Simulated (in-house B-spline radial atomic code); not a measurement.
# Cm²³⁺: binding energies from hole states

Aim: binding energies of the shells of Cm²³⁺, from runs with electrons taken out, set against the orbital energies of the parent.

Program: in-house B-spline radial atomic code version 1. Level of theory: Dirac-Hartree-Fock, average of configuration, Fermi nucleus, basis-set limit. These are calculated values, not measurements, unless marked.

## (1) The atom as given

* element: curium (Z = 96)
* charge: +23
* electrons: 73
* configuration: [Xe] 4f14 5d5
* Hamiltonian: Dirac-Coulomb
* nucleus: Fermi, rms radius 5.815 fm

Outer shells as boxes (Hund's rule):

[Xe] 4f14 5d5
```
[Xe] core
4f [↑↓][↑↓][↑↓][↑↓][↑↓][↑↓][↑↓]
5d [↑ ][↑ ][↑ ][↑ ][↑ ]
```

The boxes draw the filling by Hund's rule, which heavy ions in jj coupling don't follow; these runs average over all states of the configuration.

The run's settings:

```ini
Z = 96
electrons = 73.0
configuration = [Xe] 4f14 5d5
hamiltonian = dirac
method = hf
spin_polarised = False
nucleus = fermi
rms_radius = 5.815319278795736
mass_number = 247
atomic_mass = 247.070352678
speed_of_light = 137.035999084
```

This reference run was done before. Its total energy is -31133.727346 hartree, and its levels are (the highest eight at most):

```
orbital  occupation  energy (eV)  <r> (bohr)
  4d5/2           6     -1429.64      0.3364
  4f5/2           6     -1048.63      0.3201
  4f7/2           8     -1033.71      0.3251
  5s1/2           2      -909.60      0.5966
  5p1/2           2      -829.16      0.6112
  5p3/2           4      -744.79      0.6715
  5d3/2           2      -626.73      0.7094
  5d5/2           3      -612.58      0.7273
```

## (2) The 4f5/2 hole

In configurations, a minus sign after the shell means j = l − 1/2 and a plus sign j = l + 1/2; the count of electrons follows.

Settings: those of step 1 with these lines changed.

```diff
@@ -1,4 +1,4 @@
 Z = 96
-electrons = 73.0
-configuration = [Xe] 4f14 5d5
+electrons = 72.0
+configuration = 1s2 2s2 2p6 3s2 3p6 3d10 4s2 4p6 4d10 4f-5 4f+8 5s2 5p6 5d5
 hamiltonian = dirac
```

Main fields of the result record, rounded:

```text
status: converged
scf [iteration, energy, orbital gradient]:
  - [1, -30954.4725199, 4.54]
  - [2, -31070.8381794, 2.18]
  - [3, -31093.1399099, 0.642]
  - [4, -31095.2598123, 0.187]
  - [5, -31095.4342812, 0.0767]
  - [6, -31095.4698712, 0.00353]
  - [7, -31095.4698999, 0.000373]
  - [8, -31095.4699003, 1.8e-05]
  - [9, -31095.4699003, 3.9e-07]
energy [hartree]: {"total": -31095.4699004, "kinetic": 38986.0063751, "nuclear": -79452.2655153, "coulomb": 9847.16182388, "exact_exchange": -476.372584072}
breit [hartree]: {"gaunt": 49.03897, "retardation": -5.141576, "frequency_dependence": -1.239796}
qed [hartree]: {"self_energy": 40.87542, "uehling": -10.9014, "wichmann_kroll": 0.6081205}
recoil [hartree]: 0.03861377
total_with_corrections [hartree]: -31022.1915399
orbitals [hartree, bohr; first row names the columns]:
  - ["name", "occ", "eps", "<r>"]
  - ["1s1/2", 2.0, -4771.0341, 0.012807]
  - ["2s1/2", 2.0, -931.6588, 0.052882]
  - ["2p1/2", 2.0, -899.57335, 0.042606]
  - ["2p3/2", 4.0, -725.23172, 0.053357]
  - ["3s1/2", 2.0, -258.62607, 0.13775]
  - ["3p1/2", 2.0, -244.00654, 0.12917]
  - ["3p3/2", 4.0, -202.97495, 0.14833]
  - ["3d3/2", 4.0, -180.18162, 0.12773]
  - ["3d5/2", 6.0, -172.20032, 0.13337]
  - ["4s1/2", 2.0, -85.367255, 0.29678]
  - ["4p1/2", 2.0, -78.597863, 0.29433]
  - ["4p3/2", 4.0, -67.421035, 0.32936]
  - ["4d3/2", 4.0, -56.647038, 0.32415]
  - ["4d5/2", 6.0, -54.711998, 0.3343]
  - ["4f5/2", 5.0, -40.744964, 0.31689]
  - ["4f7/2", 8.0, -40.234428, 0.32164]
  - ["5s1/2", 2.0, -35.021819, 0.59044]
  - ["5p1/2", 2.0, -32.030988, 0.60412]
  - ["5p3/2", 4.0, -28.838742, 0.6627]
  - ["5d3/2", 2.0, -24.438266, 0.69751]
  - ["5d5/2", 3.0, -23.905308, 0.71456]
sum_r [bohr^k]: {"-1": 827.8343, "1": 21.40651, "2": 10.45695}
energy_minus_base [hartree]: 38.2574454
energy_minus_base_with_corrections [hartree]: 38.2548237
```

Run time: 0.82 s. Hardware: 1 thread, shared host.

energy_minus_base is the energy less that of the reference run.

## (3) The 4f7/2 hole

Settings: those of step 2 with these lines changed.

```diff
@@ -2,3 +2,3 @@
 electrons = 72.0
-configuration = 1s2 2s2 2p6 3s2 3p6 3d10 4s2 4p6 4d10 4f-5 4f+8 5s2 5p6 5d5
+configuration = 1s2 2s2 2p6 3s2 3p6 3d10 4s2 4p6 4d10 4f-6 4f+7 5s2 5p6 5d5
 hamiltonian = dirac
```

Main fields:

```text
status: converged
scf [iteration, energy, orbital gradient]:
  - [1, -30955.5183339, 4.54]
  - [2, -31071.4691197, 2.16]
  - [3, -31093.6886245, 0.637]
  - [4, -31095.7993097, 0.187]
  - [5, -31095.972857, 0.076]
  - [6, -31096.0082976, 0.00349]
  - [7, -31096.0083254, 0.000366]
  - [8, -31096.0083258, 1.71e-05]
  - [9, -31096.0083259, 3.27e-07]
energy [hartree]: {"total": -31096.0083258, "kinetic": 38987.5402999, "nuclear": -79455.6709321, "coulomb": 9848.54011132, "exact_exchange": -476.417804998}
breit [hartree]: {"gaunt": 49.05319, "retardation": -5.141551, "frequency_dependence": -1.239515}
qed [hartree]: {"self_energy": 40.87336, "uehling": -10.90135, "wichmann_kroll": 0.6081178}
recoil [hartree]: 0.03861184
total_with_corrections [hartree]: -31022.7174534
orbitals [hartree, bohr; first row names the columns]:
  - ["name", "occ", "eps", "<r>"]
  - ["1s1/2", 2.0, -4770.9977, 0.012807]
  - ["2s1/2", 2.0, -931.6204, 0.052882]
  - ["2p1/2", 2.0, -899.53678, 0.042606]
  - ["2p3/2", 4.0, -725.19184, 0.053357]
  - ["3s1/2", 2.0, -258.59384, 0.13776]
  - ["3p1/2", 2.0, -244.01859, 0.12919]
  - ["3p3/2", 4.0, -202.91542, 0.14832]
  - ["3d3/2", 4.0, -180.23565, 0.12779]
  - ["3d5/2", 6.0, -172.10572, 0.13333]
  - ["4s1/2", 2.0, -85.35427, 0.2968]
  - ["4p1/2", 2.0, -78.663085, 0.29433]
  - ["4p3/2", 4.0, -67.376743, 0.32943]
  - ["4d3/2", 4.0, -56.776033, 0.32402]
  - ["4d5/2", 6.0, -54.611638, 0.33448]
  - ["4f5/2", 6.0, -40.781815, 0.31685]
  - ["4f7/2", 7.0, -40.187123, 0.3218]
  - ["5s1/2", 2.0, -35.018945, 0.59048]
  - ["5p1/2", 2.0, -32.038451, 0.60402]
  - ["5p3/2", 4.0, -28.832787, 0.66282]
  - ["5d3/2", 2.0, -24.447658, 0.69731]
  - ["5d5/2", 3.0, -23.895936, 0.71479]
sum_r [bohr^k]: {"-1": 827.8698, "1": 21.40423, "2": 10.45602}
energy_minus_base [hartree]: 37.7190199
energy_minus_base_with_corrections [hartree]: 37.7289102
```

It took 0.83 s on 1 thread, shared host.

## (4) The 5s hole

Settings: those of step 3 with these lines changed.

```diff
@@ -2,3 +2,3 @@
 electrons = 72.0
-configuration = 1s2 2s2 2p6 3s2 3p6 3d10 4s2 4p6 4d10 4f-6 4f+7 5s2 5p6 5d5
+configuration = 1s2 2s2 2p6 3s2 3p6 3d10 4s2 4p6 4d10 4f14 5s1 5p6 5d5
 hamiltonian = dirac
```

Main fields:

```text
status: converged
scf [iteration, energy, orbital gradient]:
  - [1, -30960.2998956, 4.48]
  - [2, -31074.1151148, 2.32]
  - [3, -31097.9822207, 0.687]
  - [4, -31100.1440124, 0.195]
  - [5, -31100.309345, 0.082]
  - [6, -31100.3460753, 0.00351]
  - [7, -31100.3461019, 0.00033]
  - [8, -31100.3461022, 2.06e-05]
  - [9, -31100.3461022, 4.69e-07]
energy [hartree]: {"total": -31100.3461022, "kinetic": 38976.9367654, "nuclear": -79493.3799989, "coulomb": 9893.95688256, "exact_exchange": -477.859751371}
breit [hartree]: {"gaunt": 49.0067, "retardation": -5.13583, "frequency_dependence": -1.239666}
qed [hartree]: {"self_energy": 40.82001, "uehling": -10.88714, "wichmann_kroll": 0.607372}
recoil [hartree]: 0.03857117
total_with_corrections [hartree]: -31027.1360789
orbitals [hartree, bohr; first row names the columns]:
  - ["name", "occ", "eps", "<r>"]
  - ["1s1/2", 2.0, -4770.4097, 0.012807]
  - ["2s1/2", 2.0, -930.85554, 0.052879]
  - ["2p1/2", 2.0, -898.82109, 0.042602]
  - ["2p3/2", 4.0, -724.44021, 0.053352]
  - ["3s1/2", 2.0, -257.69572, 0.13778]
  - ["3p1/2", 2.0, -243.13068, 0.12919]
  - ["3p3/2", 4.0, -202.06014, 0.14835]
  - ["3d3/2", 4.0, -179.347, 0.12779]
  - ["3d5/2", 6.0, -171.27764, 0.13338]
  - ["4s1/2", 2.0, -84.664266, 0.29779]
  - ["4p1/2", 2.0, -77.981255, 0.29506]
  - ["4p3/2", 4.0, -66.814234, 0.3303]
  - ["4d3/2", 4.0, -56.161501, 0.32532]
  - ["4d5/2", 6.0, -54.113396, 0.33575]
  - ["4f5/2", 6.0, -40.123444, 0.31921]
  - ["4f7/2", 8.0, -39.572735, 0.32416]
  - ["5s1/2", 1.0, -34.84421, 0.59287]
  - ["5p1/2", 2.0, -31.698338, 0.60765]
  - ["5p3/2", 4.0, -28.554083, 0.66728]
  - ["5d3/2", 2.0, -24.263324, 0.70212]
  - ["5d5/2", 3.0, -23.729188, 0.71952]
sum_r [bohr^k]: {"-1": 828.2623, "1": 21.24007, "2": 10.30438}
energy_minus_base [hartree]: 33.3812435
energy_minus_base_with_corrections [hartree]: 33.3102847
```

Run time: 0.83 s. Hardware: 1 thread, shared host.

## (5) The 5p1/2 hole

Settings: those of step 4 with these lines changed.

```diff
@@ -2,3 +2,3 @@
 electrons = 72.0
-configuration = 1s2 2s2 2p6 3s2 3p6 3d10 4s2 4p6 4d10 4f14 5s1 5p6 5d5
+configuration = 1s2 2s2 2p6 3s2 3p6 3d10 4s2 4p6 4d10 4f14 5s2 5p-1 5p+4 5d5
 hamiltonian = dirac
```

Main fields:

```text
status: converged
scf [iteration, energy, orbital gradient]:
  - [1, -30963.4030747, 4.48]
  - [2, -31077.164778, 2.29]
  - [3, -31100.9428092, 0.678]
  - [4, -31103.0999583, 0.192]
  - [5, -31103.2650313, 0.0814]
  - [6, -31103.3017189, 0.00353]
  - [7, -31103.3017459, 0.000322]
  - [8, -31103.3017462, 1.91e-05]
  - [9, -31103.3017462, 3.79e-07]
energy [hartree]: {"total": -31103.3017462, "kinetic": 38981.1676473, "nuclear": -79501.8983325, "coulomb": 9895.66820713, "exact_exchange": -478.239268172}
breit [hartree]: {"gaunt": 48.98384, "retardation": -5.133913, "frequency_dependence": -1.240599}
qed [hartree]: {"self_energy": 40.86073, "uehling": -10.89796, "wichmann_kroll": 0.6079001}
recoil [hartree]: 0.03863053
total_with_corrections [hartree]: -31030.0831157
orbitals [hartree, bohr; first row names the columns]:
  - ["name", "occ", "eps", "<r>"]
  - ["1s1/2", 2.0, -4770.4317, 0.012807]
  - ["2s1/2", 2.0, -930.85708, 0.052877]
  - ["2p1/2", 2.0, -898.78694, 0.042603]
  - ["2p3/2", 4.0, -724.42881, 0.053351]
  - ["3s1/2", 2.0, -257.69042, 0.13776]
  - ["3p1/2", 2.0, -243.08147, 0.12921]
  - ["3p3/2", 4.0, -202.03823, 0.14834]
  - ["3d3/2", 4.0, -179.31502, 0.12778]
  - ["3d5/2", 6.0, -171.25246, 0.13338]
  - ["4s1/2", 2.0, -84.672571, 0.29745]
  - ["4p1/2", 2.0, -77.914485, 0.29546]
  - ["4p3/2", 4.0, -66.797913, 0.33039]
  - ["4d3/2", 4.0, -56.121529, 0.32526]
  - ["4d5/2", 6.0, -54.091815, 0.33583]
  - ["4f5/2", 6.0, -40.088249, 0.31917]
  - ["4f7/2", 8.0, -39.547286, 0.32425]
  - ["5s1/2", 2.0, -34.654261, 0.59358]
  - ["5p1/2", 1.0, -31.854065, 0.60691]
  - ["5p3/2", 4.0, -28.621796, 0.66658]
  - ["5d3/2", 2.0, -24.173243, 0.70352]
  - ["5d5/2", 3.0, -23.742594, 0.71926]
sum_r [bohr^k]: {"-1": 828.3512, "1": 21.22632, "2": 10.28431}
energy_minus_base [hartree]: 30.4255995
energy_minus_base_with_corrections [hartree]: 30.363248
```

It took 0.83 s on 1 thread, shared host.

## (6) The 5p3/2 hole

Settings: those of step 5 with these lines changed.

```diff
@@ -2,3 +2,3 @@
 electrons = 72.0
-configuration = 1s2 2s2 2p6 3s2 3p6 3d10 4s2 4p6 4d10 4f14 5s2 5p-1 5p+4 5d5
+configuration = 1s2 2s2 2p6 3s2 3p6 3d10 4s2 4p6 4d10 4f14 5s2 5p-2 5p+3 5d5
 hamiltonian = dirac
```

Main fields:

```text
status: converged
scf [iteration, energy, orbital gradient]:
  - [1, -30966.6620682, 4.86]
  - [2, -31080.0325502, 2.36]
  - [3, -31104.0254889, 0.677]
  - [4, -31106.1903474, 0.189]
  - [5, -31106.3541948, 0.0802]
  - [6, -31106.3911025, 0.00369]
  - [7, -31106.3911331, 0.000341]
  - [8, -31106.3911335, 1.99e-05]
  - [9, -31106.3911335, 4.67e-07]
energy [hartree]: {"total": -31106.3911335, "kinetic": 38993.3096048, "nuclear": -79524.3686768, "coulomb": 9903.12721384, "exact_exchange": -478.459275345}
breit [hartree]: {"gaunt": 49.01213, "retardation": -5.133905, "frequency_dependence": -1.234522}
qed [hartree]: {"self_energy": 40.86188, "uehling": -10.90044, "wichmann_kroll": 0.6080604}
recoil [hartree]: 0.03858134
total_with_corrections [hartree]: -31033.1393519
orbitals [hartree, bohr; first row names the columns]:
  - ["name", "occ", "eps", "<r>"]
  - ["1s1/2", 2.0, -4770.2437, 0.012807]
  - ["2s1/2", 2.0, -930.72508, 0.052878]
  - ["2p1/2", 2.0, -898.67834, 0.042602]
  - ["2p3/2", 4.0, -724.28836, 0.053353]
  - ["3s1/2", 2.0, -257.57174, 0.13777]
  - ["3p1/2", 2.0, -242.99229, 0.12919]
  - ["3p3/2", 4.0, -201.91048, 0.14836]
  - ["3d3/2", 4.0, -179.20488, 0.12779]
  - ["3d5/2", 6.0, -171.13242, 0.13338]
  - ["4s1/2", 2.0, -84.562365, 0.29754]
  - ["4p1/2", 2.0, -77.856976, 0.29512]
  - ["4p3/2", 4.0, -66.674965, 0.33093]
  - ["4d3/2", 4.0, -56.036467, 0.32549]
  - ["4d5/2", 6.0, -53.983311, 0.33592]
  - ["4f5/2", 6.0, -39.995526, 0.31944]
  - ["4f7/2", 8.0, -39.44189, 0.32436]
  - ["5s1/2", 2.0, -34.610786, 0.59349]
  - ["5p1/2", 2.0, -31.721618, 0.60778]
  - ["5p3/2", 3.0, -28.59512, 0.66662]
  - ["5d3/2", 2.0, -24.221389, 0.70287]
  - ["5d5/2", 3.0, -23.635349, 0.72088]
sum_r [bohr^k]: {"-1": 828.5853, "1": 21.17768, "2": 10.21426}
energy_minus_base [hartree]: 27.3362123
energy_minus_base_with_corrections [hartree]: 27.3070117
```

Run time: 0.83 s. Hardware: 1 thread, shared host.

## (7) The 5d hole

Settings: those of step 6 with these lines changed.

```diff
@@ -2,3 +2,3 @@
 electrons = 72.0
-configuration = 1s2 2s2 2p6 3s2 3p6 3d10 4s2 4p6 4d10 4f14 5s2 5p-2 5p+3 5d5
+configuration = 1s2 2s2 2p6 3s2 3p6 3d10 4s2 4p6 4d10 4f14 5s2 5p6 5d4
 hamiltonian = dirac
```

Main fields:

```text
status: converged
scf [iteration, energy, orbital gradient]:
  - [1, -30971.3756382, 4.39]
  - [2, -31084.9613737, 2.2]
  - [3, -31108.670038, 0.632]
  - [4, -31110.8329409, 0.187]
  - [5, -31110.9989533, 0.0764]
  - [6, -31111.0358619, 0.00388]
  - [7, -31111.0359001, 0.000402]
  - [8, -31111.0359007, 2.04e-05]
  - [9, -31111.0359007, 3.5e-07]
energy [hartree]: {"total": -31111.0359007, "kinetic": 38999.0002076, "nuclear": -79539.2006946, "coulomb": 9908.77105057, "exact_exchange": -479.606464183}
breit [hartree]: {"gaunt": 49.03319, "retardation": -5.138064, "frequency_dependence": -1.23877}
qed [hartree]: {"self_energy": 40.86792, "uehling": -10.90037, "wichmann_kroll": 0.6080626}
recoil [hartree]: 0.03859348
total_with_corrections [hartree]: -31037.7653331
orbitals [hartree, bohr; first row names the columns]:
  - ["name", "occ", "eps", "<r>"]
  - ["1s1/2", 2.0, -4770.1078, 0.012807]
  - ["2s1/2", 2.0, -930.64645, 0.052879]
  - ["2p1/2", 2.0, -898.58368, 0.042603]
  - ["2p3/2", 4.0, -724.21511, 0.053353]
  - ["3s1/2", 2.0, -257.50735, 0.13776]
  - ["3p1/2", 2.0, -242.92146, 0.12919]
  - ["3p3/2", 4.0, -201.85162, 0.14835]
  - ["3d3/2", 4.0, -179.13262, 0.12779]
  - ["3d5/2", 6.0, -171.06353, 0.13339]
  - ["4s1/2", 2.0, -84.505096, 0.29751]
  - ["4p1/2", 2.0, -77.784939, 0.29514]
  - ["4p3/2", 4.0, -66.62756, 0.33054]
  - ["4d3/2", 4.0, -55.958887, 0.32556]
  - ["4d5/2", 6.0, -53.91364, 0.33603]
  - ["4f5/2", 6.0, -39.923691, 0.31948]
  - ["4f7/2", 8.0, -39.37393, 0.32446]
  - ["5s1/2", 2.0, -34.64753, 0.59398]
  - ["5p1/2", 2.0, -31.664001, 0.60805]
  - ["5p3/2", 4.0, -28.519241, 0.6674]
  - ["5d3/2", 1.6, -24.197696, 0.70341]
  - ["5d5/2", 2.4, -23.667368, 0.72079]
sum_r [bohr^k]: {"-1": 828.7398, "1": 21.13619, "2": 10.14542}
energy_minus_base [hartree]: 22.6914451
energy_minus_base_with_corrections [hartree]: 22.6810305
```

Wall time 0.81 s (1 thread, shared host).

## (8) Binding energies

| hole | ΔSCF (eV) | with Breit, QED, recoil (eV) | −ε of the parent (eV) | −ε less ΔSCF (eV) |
| --- | --- | --- | --- | --- |
| 4f5/2 | 1041.04 | 1040.97 | 1048.63 | 7.59 |
| 4f7/2 | 1026.39 | 1026.66 | 1033.71 | 7.33 |
| 5s | 908.35 | 906.42 | 909.60 | 1.25 |
| 5p1/2 | 827.92 | 826.23 | 829.16 | 1.24 |
| 5p3/2 | 743.86 | 743.06 | 744.79 | 0.93 |
| 5d | 617.47 | 617.18 | - | - |

What this shows: Every ΔSCF value lies below −ε, since the other electrons relax into the hole: by 7.6 eV for 4f5/2 and 0.93 eV for 5p3/2. The spin-orbit splitting of the 4f hole is 14.31 eV with those corrections. A dash stands where an open shell is averaged over j, so that no single parent level belongs to the hole. Values are for the free ion, measured from the vacuum level.
